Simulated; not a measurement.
**NaHF2: response to strain**

Aim: deform NaHF2 (zz strain of +2 %) and compute stress, forces and field gradients with LAPW, PAW and all-electron datasets made for the crystal.

Computed with an electronic-structure code (DFT LDA, scalar-relativistic, unless a step's input says otherwise).

## 1. The system as given

It takes space group R-3m (No. 166, trigonal). The conventional cell has a = 3.457 Å, b = 3.457 Å, c = 13.917 Å, α = 90.00°, β = 90.00°, γ = 120.00°. Na (site symmetry -3m) is surrounded by 6 F at 2.26 Å. H (site symmetry -3m) has 2 F at 1.25 Å in its first shell of neighbours. Around F (site symmetry 3m) lie 1 H at 1.25 Å.

Structure file:

```
CELL_PARAMETERS angstrom
1.72845 0.99792 4.63887
-1.72845 0.99792 4.63887
0.00000 -1.99584 4.63887
ATOMIC_POSITIONS crystal
Na 0.00000 0.00000 0.00000
H 0.50000 0.50000 0.50000
F 0.41000 0.41000 0.41000
F 0.59000 0.59000 0.59000
```

Atoms are numbered in the order of the input: Na1, H2, F3, F4.

## 2. After the deformation

Space group R-3m before, R-3m after.

## 3. Full-potential LAPW

Contents of input.yaml:

```yaml
crystal:
  lattice:
    - [1.7284452171, 0.9979183114, 4.7316481128]
    - [-1.7284452171, 0.9979183114, 4.7316481128]
    - [0.0, -1.9958366228, 4.7316481128]
  atoms:
    - { symbol: Na, position: [0.0, 0.0, 0.0] }
    - { symbol: H, position: [0.5, 0.5, 0.5] }
    - { symbol: F, position: [0.41, 0.41, 0.41] }
    - { symbol: F, position: [0.59, 0.59, 0.59] }
kpoints:
  mp_grid: { grid: [10, 10, 10] }
  band_path:
    path:
      - [0.0, 0.0, 0.0]
      - [0.5, 0.5, 0.5]
      - [0.8036799777, 0.1963200223, 0.5]
      - [0.5, -0.1963200223, 0.1963200223]
      - [0.5, 0.0, 0.0]
      - [0.0, 0.0, 0.0]
      - [0.3481600112, -0.3481600112, 0.0]
      - [0.6518399888, 0.0, 0.3481600112]
      - [0.5, 0.0, 0.5]
    npoints: 5
scf:
  occupations: { method: fermi_dirac, width: 0.02 }
hamiltonian:
  xc: lda
  pseudopotentials: { kind: all_electron, lapw: { basis_error: 0.001 } }
output:
  forces: true
  stress: true
  eigenvalues: true
```

The run is started by

```bash
dft run input.yaml --threads 1 --pin off --max-ram 4096MiB --backend cpu --events-out ev --progress --plain --runs-dir out
```

Log, shortened:

```text
LAPW: plane waves up to 11.704 Å⁻¹, error target 1.0e-3 eV per atom; small_component_spin mean_spin; H in spheres of 0.452 Å, 1 of its electrons in bands, Dirac shells []; F in spheres of 0.826 Å, 9 of its electrons in bands, Dirac shells []; Na in spheres of 0.853 Å, 9 of its electrons [...]
Pseudopotentials: kind: all_electron
Pseudopotential: Na, LAPW, valence charge 9, Koelling and Harmon's equation, gaussian nucleus
Pseudopotential: H, LAPW, valence charge 1, Koelling and Harmon's equation, gaussian nucleus
Pseudopotential: F, LAPW, valence charge 9, Koelling and Harmon's equation, gaussian nucleus
Functional definition: SPW92
[...]
Crystal: 4 atoms, lattice volume = 48.968 Å³
Basis set: ecut = 521.9230934785106 eV, 1361 PW (Γ), FFT grids on a1−a3, a2−a3, a3, exchange–correlation at level 2
Bands: 18, of which v1, the nominal top of the filled ones, is band 14 counted from 1 (13 counted from 0)
Symmetry: 12 space group operations
Space group: R-3m (ITA 166), of the structure as read, at distance tolerance 3.7e-5 Å
k-points: 116 of 1000
[...]
SCF iter   1: F=—  HF=-9828.853656 eV  |F-HF|=—  |Δ(HF+E_count)|=         —  Δρ=6.63e-2  dr2=2.56e0  ethr=9.16e-3  ⟨swp⟩=2.0  Hψ=13649  notcnv=0
[...]
the basis was enlarged: its passes take 75.0 KiB over the memory plan, 1 of 1 planned eigensolver slots
[...]
SCF iter   8: F=-9827.547913 eV  HF=-9827.547913 eV  |F-HF|=2.18e-10  |Δ(HF+E_count)|=   1.59e-7  Δρ=8.71e-7  dr2=2.48e-10  ethr=1.21e-9  ⟨swp⟩=3.0  Hψ=6158  notcnv=0
[...]
NSCF: frozen V_eff on 41 k-points
SCF converged after 8 iterations
Free energy (F): -9827.547913 eV
[...]
E sigma→0 (E₀):  -9827.547913 eV
Fermi energy:    0.785121 eV
[...]
--- Forces (eV/Å), atoms counted from 1 ---
  atom   1  Na    -0.00000000     0.00000000     0.00000000
  atom   2  H      0.00000000     0.00000000     0.00000000
  atom   3  F     -0.00000000    -0.00000000     2.38099503
  atom   4  F     -0.00000000     0.00000000    -2.38099503
[...]
--- Stress (GPa, compression-positive) ---
       -1.668250       0.000000      -0.000000
        0.000000      -1.668250       0.000000
       -0.000000       0.000000     -21.035750
  P = ⅓ Tr σ = -8.1241 GPa (-81.241 kbar)
--- Band table (eV; the first three rows and the last of 116) ---
  k-point 0: bands = ["-648.8785", "-648.8785", "-47.9539", "-21.8788", "-21.3969", "-20.4387", "-20.4387", "-20.1566", "-6.5922", "-2.6879", "-2.6537", "-2.6537", "-2.6210", "-2.6210", "3.8663", "10.2736", "11.1878", "12.7068"]
[...]
```

It took 58 s on 1 thread of Arm Neoverse V2, shared host; peak memory 0.83 GiB.

This run gives: pressure -8.12 GPa; gap 6.22 eV, indirect from T to Γ; largest force 2.381 eV/Å.

## 4. Frozen-core PAW

Contents of input.yaml:

```yaml
crystal:
  lattice:
    - [1.7284452171, 0.9979183114, 4.7316481128]
    - [-1.7284452171, 0.9979183114, 4.7316481128]
    - [0.0, -1.9958366228, 4.7316481128]
  atoms:
    - { symbol: Na, position: [0.0, 0.0, 0.0] }
    - { symbol: H, position: [0.5, 0.5, 0.5] }
    - { symbol: F, position: [0.41, 0.41, 0.41] }
    - { symbol: F, position: [0.59, 0.59, 0.59] }
kpoints:
  mp_grid: { grid: [10, 10, 10] }
scf:
  occupations: { method: fermi_dirac, width: 0.02 }
hamiltonian:
  xc: lda
  pseudopotentials: { kind: paw }
output:
  forces: true
  stress: true
  eigenvalues: true
  efg: { contact_densities: true }
```

The run is started by

```bash
dft run input.yaml --threads 1 --pin off --max-ram 4096MiB --backend cpu --events-out ev --progress --plain --runs-dir out
```

Log:

```text
basis.fft_grid_basis auto: the FFT boxes are laid along the combinations [[1, 0, -1], [0, 1, -1], [0, 0, 1]] of the cell's own vectors, 3.457, 3.457 and 5.135 Å long. The dense box has 24×24×36 points. Along the cell's own vectors, as sized, it would have 36×36×36, 2.25 times as many. Of the 12 symmetry operations that the crystal satisfies within crystal.symmetry.tolerance (time reversal apart; of a slab, those that keep its plane) the dense box along the cell's own vectors carries 12, and the one as laid loses 8 of those. basis.fft_grid_basis: typed keeps the cell's own vectors: state it where this run's energies or levels are differenced outside the engine with another run's, or held beside a run that keeps those vectors.
Engine: dft
Pseudopotentials: kind: paw
Pseudopotential: Na, paw, valence charge 9, recommended cutoff 420 eV (normal)
Pseudopotential: H, paw, valence charge 1, recommended cutoff 420 eV (normal)
Pseudopotential: F, paw, valence charge 7, recommended cutoff 420 eV (normal)
[... 1 set-up line as earlier in the session ...]
  exchange = slater_x
  correlation = pw_c
Crystal: 4 atoms, lattice volume = 48.968 Å³
Basis set: ecut = 420 eV, 969 PW (Γ), FFT grids on a1−a3, a2−a3, a3
Bands: 16, of which v1, the nominal top of the filled ones, is band 12 counted from 1 (11 counted from 0)
[... 2 set-up lines as earlier in the session ...]
k-points: 116 of 1000
Non-local potential: Na, projectors of the file, l = 0: 3, l = 1: 2, l = 2: 1
Non-local potential: H, projectors of the file, l = 0: 2, l = 1: 1
Non-local potential: F, projectors of the file, l = 0: 2, l = 1: 2, l = 2: 1
PAW form: soft (Blöchl's): semilocal exchange-correlation on the pseudo side does not see the compensation charge
PAW frozen core: Na, regenerated for the run's functional, and the local potential with it (the file was generated under x = pbe(κ = 0.804, μ = 0.2195149727645171), c = pbe(β = 0.06672455060314922))
PAW frozen core: F, regenerated for the run's functional, and the local potential with it (the file was generated under x = pbe(κ = 0.804, μ = 0.2195149727645171), c = pbe(β = 0.06672455060314922))
PAW one-centre angular grid: Na, 110 points (default); XC on 64 Gauss nodes
PAW one-centre angular grid: H, 110 points (default); XC on 64 Gauss nodes
PAW one-centre angular grid: F, 110 points (default); XC on 64 Gauss nodes
Initial density: superposition of atomic densities (neutral atoms: chi_scale 0, normalization atom), corrected by the library's trained network
Initial wavefunctions: pseudopotential atomic-orbital guess
Functional: x = slater, c = lda
SCF iter   1: F=—  HF=-3072.910263 eV  |F-HF|=—  |Δ(HF+E_count)|=         —  Δρ=1.52e-2  dr2=7.82e-2  ethr=1.77e-3  ⟨swp⟩=6.0  Hψ=8607  notcnv=0
preconditioner: auto → none  [insulator: Δε(μ)=6.021 eV  Ē_g=21.113 eV  σ=0.020 eV  W_gap=1.00  n_scr=14 (ndim 8)  ℏωp=24.9 eV  f_vac=0.259  D(μ)=0.00/eV (n_scr^D=0)  ε∞_Penn≈2.4]
SCF iter   2: F=—  HF=-3072.887444 eV  |F-HF|=—  |Δ(HF+E_count)|=   2.28e-2  Δρ=7.40e-3  dr2=1.24e-2  ethr=3.26e-4  ⟨swp⟩=2.5  Hψ=4366  notcnv=0
SCF iter   3: F=—  HF=-3072.883457 eV  |F-HF|=—  |Δ(HF+E_count)|=   3.99e-3  Δρ=1.33e-3  dr2=5.84e-4  ethr=5.18e-5  ⟨swp⟩=2.0  Hψ=3078  notcnv=0
SCF iter   4: F=—  HF=-3072.883278 eV  |F-HF|=—  |Δ(HF+E_count)|=   1.79e-4  Δρ=4.01e-4  dr2=3.36e-5  ethr=2.43e-6  ⟨swp⟩=2.1  Hψ=3001  notcnv=0
SCF iter   5: F=—  HF=-3072.883268 eV  |F-HF|=—  |Δ(HF+E_count)|=   9.76e-6  Δρ=3.26e-5  dr2=1.75e-7  ethr=1.40e-7  ⟨swp⟩=2.0  Hψ=3132  notcnv=0
SCF iter   6: F=-3072.883268 eV  HF=-3072.883268 eV  |F-HF|=1.44e-9  |Δ(HF+E_count)|=   5.24e-8  Δρ=4.94e-6  dr2=4.55e-9  ethr=4.17e-10  ⟨swp⟩=4.8  Hψ=6792  notcnv=0
SCF 1 converged in 6 iterations: F = -3072.883268 eV  dr2 = 4.55e-9
SCF converged after 6 iterations
Free energy (F): -3072.883268 eV
Harris-Foulkes:  -3072.883268 eV  (|F-HF|=1.44e-9)
Internal energy: -3072.883268 eV  (E = F + TS)
E sigma→0 (E₀):  -3072.883268 eV
Fermi energy:    0.887002 eV
--- Per-component energies (eV) ---
  E_band       = -344.233624
  E_kinetic    = 540.973041
  E_local      = -2727.110397  (includes V_loc(G=0)·N_el)
  E_nonlocal   = 269.111352
  E_hartree    = 1004.453745
  E_xc         = -202.017832
  E_vxc        = -261.863613  (∫ρ·V_xc dr)
  E_paw        = -619.637856  (= ΣΔE_a)
  E_vpaw       = -174.253990  (= ΣTr[D̂ρ^β])
  E_aug_tail   = 0.003206  (compensation charges beyond the density's cutoff)
  E_ewald      = -1339.025920
  E_core_change = 0.367393  (= ΣΔE_core)
  E_smearing   = -0.000000  (= −TS)
  E_closure    = 0.000000  (closes the sum)
  Σ components = -3072.883268   (vs F -3072.883268, Δ=0.00e0)
--- Forces (eV/Å), atoms counted from 1 ---
  atom   1  Na    -0.00000000     0.00000000    -0.00000000
  atom   2  H      0.00000000     0.00000000     0.00000000
  atom   3  F      0.00000000    -0.00000000     2.38665239
  atom   4  F      0.00000000     0.00000000    -2.38665239
  max |Σ_I F_I| component: 8.88e-16 eV/Å
--- Stress (GPa, compression-positive) ---
       -1.698954       0.000000      -0.000000
        0.000000      -1.698954       0.000000
       -0.000000       0.000000     -21.101408
  P = ⅓ Tr σ = -8.1664 GPa (-81.664 kbar)
--- PAW observables at the nuclei: V_zz in 10²¹ V/m², potentials from the cell's mean, atoms counted from 1 ---
  atom   1  Na V_zz =    +0.647069   η = 0.0000   by run symmetry: allowed
            electrostatic potential = -973.923069 V   contact ρ = 5836.412262 e/Å³
  atom   2  H  V_zz =    -0.239763   η = 0.0000   by run symmetry: allowed
            electrostatic potential = -30.765002 V   contact ρ = 1.669289 e/Å³
  atom   3  F  V_zz =   +12.078575   η = 0.0000   by run symmetry: allowed
            electrostatic potential = -731.568662 V   contact ρ = 3084.625183 e/Å³
  atom   4  F  V_zz =   +12.078575   η = 0.0000   by run symmetry: allowed
            electrostatic potential = -731.568662 V   contact ρ = 3084.625183 e/Å³
--- Band table (eV; the first three rows and the last of 116) ---
  k-point 0: bands = ["-47.8501", "-21.7825", "-21.2988", "-20.3403", "-20.3403", "-20.0593", "-6.4945", "-2.5919", "-2.5553", "-2.5553", "-2.5226", "-2.5226", "3.9721", "10.3813", "11.2820", "12.8074"]
  k-point 1: bands = ["-47.8496", "-21.7955", "-21.2780", "-20.3423", "-20.3198", "-20.0816", "-6.4561", "-2.7563", "-2.6130", "-2.5645", "-2.5384", "-2.4842", "4.2309", "10.5017", "11.3648", "12.6656"]
  k-point 2: bands = ["-47.8482", "-21.8278", "-21.2195", "-20.3476", "-20.2725", "-20.1396", "-6.3544", "-3.0767", "-2.7434", "-2.5891", "-2.5788", "-2.4842", "4.9183", "10.7972", "11.4496", "12.3966"]
  k-point 115: bands = ["-47.8501", "-21.7828", "-21.2143", "-20.3402", "-20.3402", "-20.1768", "-5.8461", "-3.5912", "-2.8107", "-2.8107", "-2.2523", "-2.2523", "5.6888", "7.3683", "10.9852", "16.6414"]
```

It took 4 s on 1 thread of Arm Neoverse V2, shared host; peak memory 0.35 GiB.

Result: pressure -8.17 GPa; gap on the k mesh 6.22 eV; largest force 2.387 eV/Å; Vzz Na1 0.65 (η = 0.00), H2 -0.24 (η = 0.00), F3 12.08 (η = 0.00) (10²¹ V/m²).

## 5. Datasets made for this crystal

Edit input.yaml of step 4 so:

```diff
@@ -16,3 +16,3 @@
   xc: lda
-  pseudopotentials: { kind: paw }
+  pseudopotentials: { kind: all_electron, datasets: crystal }
 output:
```

The run is started by

```bash
dft run input.yaml --threads 1 --pin off --max-ram 4096MiB --backend cpu --events-out ev --progress --plain --runs-dir out
```

Log:

```text
basis.fft_grid_basis auto: the FFT boxes are laid along the combinations [[1, 0, -1], [0, 1, -1], [0, 0, 1]] of the cell's own vectors, 3.457, 3.457 and 5.135 Å long. The dense box has 30×30×45 points. Along the cell's own vectors, as sized, it would have 45×45×45, 2.25 times as many. Of the 12 symmetry operations that the crystal satisfies within crystal.symmetry.tolerance (time reversal apart; of a slab, those that keep its plane) the dense box along the cell's own vectors carries 12, and the one as laid loses 8 of those. basis.fft_grid_basis: typed keeps the cell's own vectors: state it where this run's energies or levels are differenced outside the engine with another run's, or held beside a run that keeps those vectors.
hamiltonian.pseudopotentials.datasets: crystal makes datasets for this crystal and solves the spheres of its atoms anew in each pass: cutoff 620.0 eV, the density's 2480.0 eV; for an error of 0.50 meV an atom under PBE, 2.0 meV for the cell; an energy difference from a run of another recipe may be off by several times the error for the cell, under r2SCAN by more, where some 0.1 meV an atom stays at smaller errors; H in spheres of 0.471 Å, 1 of its electrons in bands; F in spheres of 0.804 Å, 7 of its electrons in bands; Na in spheres of 1.132 Å, 9 of its electrons in bands
[... 2 set-up lines as earlier in the session ...]
Pseudopotential: Na, paw, valence charge 9, recommended cutoff 620 eV (normal), Koelling and Harmon's equation, gaussian nucleus
Pseudopotential: H, paw, valence charge 1, recommended cutoff 620 eV (normal), Koelling and Harmon's equation, gaussian nucleus
Pseudopotential: F, paw, valence charge 7, recommended cutoff 620 eV (normal), Koelling and Harmon's equation, gaussian nucleus
[... 3 set-up lines as earlier in the session ...]
Crystal: 4 atoms, lattice volume = 48.968 Å³
Basis set: ecut = 620 eV, 1705 PW (Γ), FFT grids on a1−a3, a2−a3, a3
Bands: 16, of which v1, the nominal top of the filled ones, is band 12 counted from 1 (11 counted from 0)
[... 2 set-up lines as earlier in the session ...]
k-points: 116 of 1000
Non-local potential: Na, projectors of the file, l = 0: 2, l = 1: 2
Non-local potential: H, projectors of the file, l = 0: 1, l = 1: 1
Non-local potential: F, projectors of the file, l = 0: 1, l = 1: 2
[... 1 set-up line as earlier in the session ...]
PAW one-centre angular grid: Na, 110 points (default); XC on its mesh's 1953 points in the sphere
PAW one-centre angular grid: H, 110 points (default); XC on its mesh's 1909 points in the sphere
PAW one-centre angular grid: F, 110 points (default); XC on its mesh's 1857 points in the sphere
Initial density: superposition of atomic densities (neutral atoms: chi_scale 0, normalization atom)
[... 2 set-up lines as earlier in the session ...]
iter 1 solved again at ethr=1.62e-2 eV; its pass at ethr=1.00e-1 eV (dr2=3.90e0 eV) is discarded
SCF iter   1: F=—  HF=-9828.774382 eV  |F-HF|=—  |Δ(HF+E_count)|=         —  Δρ=9.06e-2  dr2=3.82e0  ethr=1.62e-2  ⟨swp⟩=2.3  Hψ=9972  notcnv=0
preconditioner: auto → none  [insulator: Δε(μ)=8.019 eV  Ē_g=22.162 eV  σ=0.020 eV  W_gap=1.00  n_scr=14 (ndim 8)  ℏωp=24.9 eV  f_vac=0.056  D(μ)=0.00/eV (n_scr^D=0)  ε∞_Penn≈2.3]
SCF iter   2: F=—  HF=-9827.777767 eV  |F-HF|=—  |Δ(HF+E_count)|=   9.97e-1  Δρ=6.34e-2  dr2=7.80e-1  ethr=1.59e-2  ⟨swp⟩=3.3  Hψ=4911  notcnv=0  defer=2
iter 3 solved again at ethr=2.33e-4 eV; its pass at ethr=3.25e-3 eV (dr2=5.60e-2 eV) is discarded
SCF iter   3: F=—  HF=-9827.560034 eV  |F-HF|=—  |Δ(HF+E_count)|=   2.18e-1  Δρ=1.39e-2  dr2=5.57e-2  ethr=2.33e-4  ⟨swp⟩=2.3  Hψ=9325  notcnv=0  defer=5
SCF iter   4: F=—  HF=-9827.548671 eV  |F-HF|=—  |Δ(HF+E_count)|=   1.14e-2  Δρ=1.61e-3  dr2=7.48e-4  ethr=2.32e-4  ⟨swp⟩=2.1  Hψ=3725  notcnv=0  defer=5
SCF iter   5: F=—  HF=-9827.549707 eV  |F-HF|=—  |Δ(HF+E_count)|=   1.04e-3  Δρ=4.85e-4  dr2=5.51e-5  ethr=3.11e-6  ⟨swp⟩=3.6  Hψ=5516  notcnv=0  defer=18
SCF iter   6: F=—  HF=-9827.549701 eV  |F-HF|=—  |Δ(HF+E_count)|=   5.99e-6  Δρ=1.52e-4  dr2=3.01e-6  ethr=2.30e-7  ⟨swp⟩=3.1  Hψ=3587  notcnv=0  defer=4
SCF iter   7: F=—  HF=-9827.549703 eV  |F-HF|=—  |Δ(HF+E_count)|=   1.70e-6  Δρ=1.23e-5  dr2=5.03e-8  ethr=1.26e-8  ⟨swp⟩=2.7  Hψ=3356  notcnv=0  defer=1
SCF iter   8: F=-9827.549703 eV  HF=-9827.549703 eV  |F-HF|=3.87e-9  |Δ(HF+E_count)|=   1.16e-7  Δρ=4.76e-6  dr2=8.55e-9  ethr=2.10e-10  ⟨swp⟩=4.0  Hψ=4516  notcnv=0  defer=1
SCF 1 converged in 8 iterations: F = -9827.549703 eV  dr2 = 8.55e-9
  Residual-converged pass: ⟨swp⟩=2.2  Hψ=3144  notcnv=0  max |occ|·‖R‖ = 6.6e-6 eV (tolerance 6.7e-6 eV)  dr2=8.53e-9  dr2_onsite=4.50e-9  max |Δocc| = 0.0e0
SCF converged after 8 iterations
Free energy (F): -9827.549703 eV
Harris-Foulkes:  -9827.549703 eV  (|F-HF|=3.87e-9)
Internal energy: -9827.549703 eV  (E = F + TS)
E sigma→0 (E₀):  -9827.549703 eV
Past the cutoff: the bands carry plane waves up to 1.75 times it, of which those up to 1.5 times it add -0.000094 eV an atom, each by itself; the spheres take 0.000150 eV an atom off the energy for waves past 1.75 times it
By the cutoff:   a pressure is off by up to 0.006 GPa (1.2 times the spheres' own share and the shells' term, over an atom's volume, and 0.004 GPa: a bound that held against runs at twice the plane waves)
Past the cutoffs: a stress includes 0.0029 GPa for waves and charges beyond them, in addition to the slope of what the spheres take
In the spheres:  the bands' charges fall short by 7.7e-6 e at most (sound up to 1e-3)
Fermi energy:    0.784967 eV
--- Per-component energies (eV) ---
  The terms above E_closure are by the made datasets' own strengths, without shells solved beside the bands.
--- Forces (eV/Å), atoms counted from 1 ---
  atom   1  Na    -0.00000000     0.00000000    -0.00000000
  atom   2  H      0.00000000     0.00000000     0.00000000
  atom   3  F      0.00000000    -0.00000000     2.38130773
  atom   4  F      0.00000000     0.00000000    -2.38130773
  max |Σ_I F_I| component: 5.78e-19 eV/Å
--- Stress (GPa, compression-positive) ---
       -1.666303       0.000000      -0.000000
        0.000000      -1.666303       0.000000
       -0.000000       0.000000     -21.042063
  P = ⅓ Tr σ = -8.1249 GPa (-81.249 kbar)
--- PAW observables at the nuclei: V_zz in 10²¹ V/m², potentials from the cell's mean, atoms counted from 1 ---
  atom   1  Na V_zz =    +0.661464   η = 0.0000   by run symmetry: allowed
            electrostatic potential = -971.913454 V   contact ρ = 5839.190639 e/Å³
  atom   2  H  V_zz =    -0.329125   η = 0.0000   by run symmetry: allowed
            electrostatic potential = -30.781592 V   contact ρ = 1.675954 e/Å³
  atom   3  F  V_zz =   +11.979445   η = 0.0000   by run symmetry: allowed
            electrostatic potential = -729.533076 V   contact ρ = 3085.609783 e/Å³
  atom   4  F  V_zz =   +11.979445   η = 0.0000   by run symmetry: allowed
            electrostatic potential = -729.533076 V   contact ρ = 3085.609783 e/Å³
--- Band table (eV; the first three rows and the last of 116) ---
  k-point 0: bands = ["-47.9538", "-21.8788", "-21.3970", "-20.4387", "-20.4387", "-20.1566", "-6.5923", "-2.6880", "-2.6540", "-2.6540", "-2.6212", "-2.6212", "3.8662", "10.2735"]
  k-point 1: bands = ["-47.9533", "-21.8919", "-21.3762", "-20.4408", "-20.4182", "-20.1789", "-6.5542", "-2.8546", "-2.7114", "-2.6633", "-2.6370", "-2.5817", "4.1253", "10.3947"]
  k-point 2: bands = ["-47.9519", "-21.9244", "-21.3178", "-20.4461", "-20.3708", "-20.2369", "-6.4525", "-3.1757", "-2.8421", "-2.6882", "-2.6775", "-2.5814", "4.8138", "10.6919"]
  k-point 115: bands = ["-47.9538", "-21.8792", "-21.3129", "-20.4387", "-20.4387", "-20.2735", "-5.9461", "-3.6871", "-2.9101", "-2.9101", "-2.3506", "-2.3506", "5.5900", "7.2572"]
```

Run time: 29 s. Hardware: 1 thread of Arm Neoverse V2, shared host; peak memory 1.1 GiB.

Result: pressure -8.12 GPa; gap on the k mesh 6.22 eV; largest force 2.381 eV/Å; Vzz Na1 0.66 (η = 0.00), H2 -0.33 (η = 0.00), F3 11.98 (η = 0.00) (10²¹ V/m²).

## 6. Side by side

Stress (GPa, compression positive):

| method | xx | yy | zz | yz | xz | xy |
| --- | --- | --- | --- | --- | --- | --- |
| LAPW | -1.67 | -1.67 | -21.04 | 0.00 | 0.00 | 0.00 |
| PAW | -1.70 | -1.70 | -21.10 | 0.00 | 0.00 | 0.00 |
| crystal datasets | -1.67 | -1.67 | -21.04 | 0.00 | 0.00 | 0.00 |

Forces (eV/Å):

| atom | LAPW x | LAPW y | LAPW z | PAW x | PAW y | PAW z | crystal datasets x | crystal datasets y | crystal datasets z |
| --- | --- | --- | --- | --- | --- | --- | --- | --- | --- |
| Na1 | 0.000 | 0.000 | 0.000 | 0.000 | 0.000 | 0.000 | 0.000 | 0.000 | 0.000 |
| H2 | 0.000 | 0.000 | 0.000 | 0.000 | 0.000 | 0.000 | 0.000 | 0.000 | 0.000 |
| F3 | 0.000 | 0.000 | 2.381 | 0.000 | 0.000 | 2.387 | 0.000 | 0.000 | 2.381 |
| F4 | 0.000 | 0.000 | -2.381 | 0.000 | 0.000 | -2.387 | 0.000 | 0.000 | -2.381 |

| method | pressure (GPa) | gap on the k mesh (eV) | largest force (eV/Å) | Vzz Na1 (10²¹ V/m²) | Vzz H2 (10²¹ V/m²) | Vzz F3 (10²¹ V/m²) | SCF cycles, by the record's count |
| --- | --- | --- | --- | --- | --- | --- | --- |
| LAPW | -8.12 | 6.22 | 2.381 | – | – | – | 8 |
| PAW | -8.17 | 6.22 | 2.387 | 0.65 | -0.24 | 12.08 | 6 |
| crystal datasets | -8.12 | 6.22 | 2.381 | 0.66 | -0.33 | 11.98 | 8 |

## 7. Summary of results

```
                                 quantity                                              value
                                 pressure  LAPW -8.12, PAW -8.17, crystal datasets -8.12 GPa
largest shear or deviatoric stress (LAPW)                                          12.91 GPa
```

The largest part of the stress beyond the pressure is 12.91 GPa in size, in the zz component; the atoms are carried along and not relaxed. No run of the undeformed cell stands beside it, so pressure and stress hold what the given cell had before the change, as far as its symmetry allows. PAW: stress within 0.07 GPa of LAPW, forces within 6 meV/Å. Crystal datasets: stress within 0.01 GPa of LAPW, forces within 1 meV/Å.
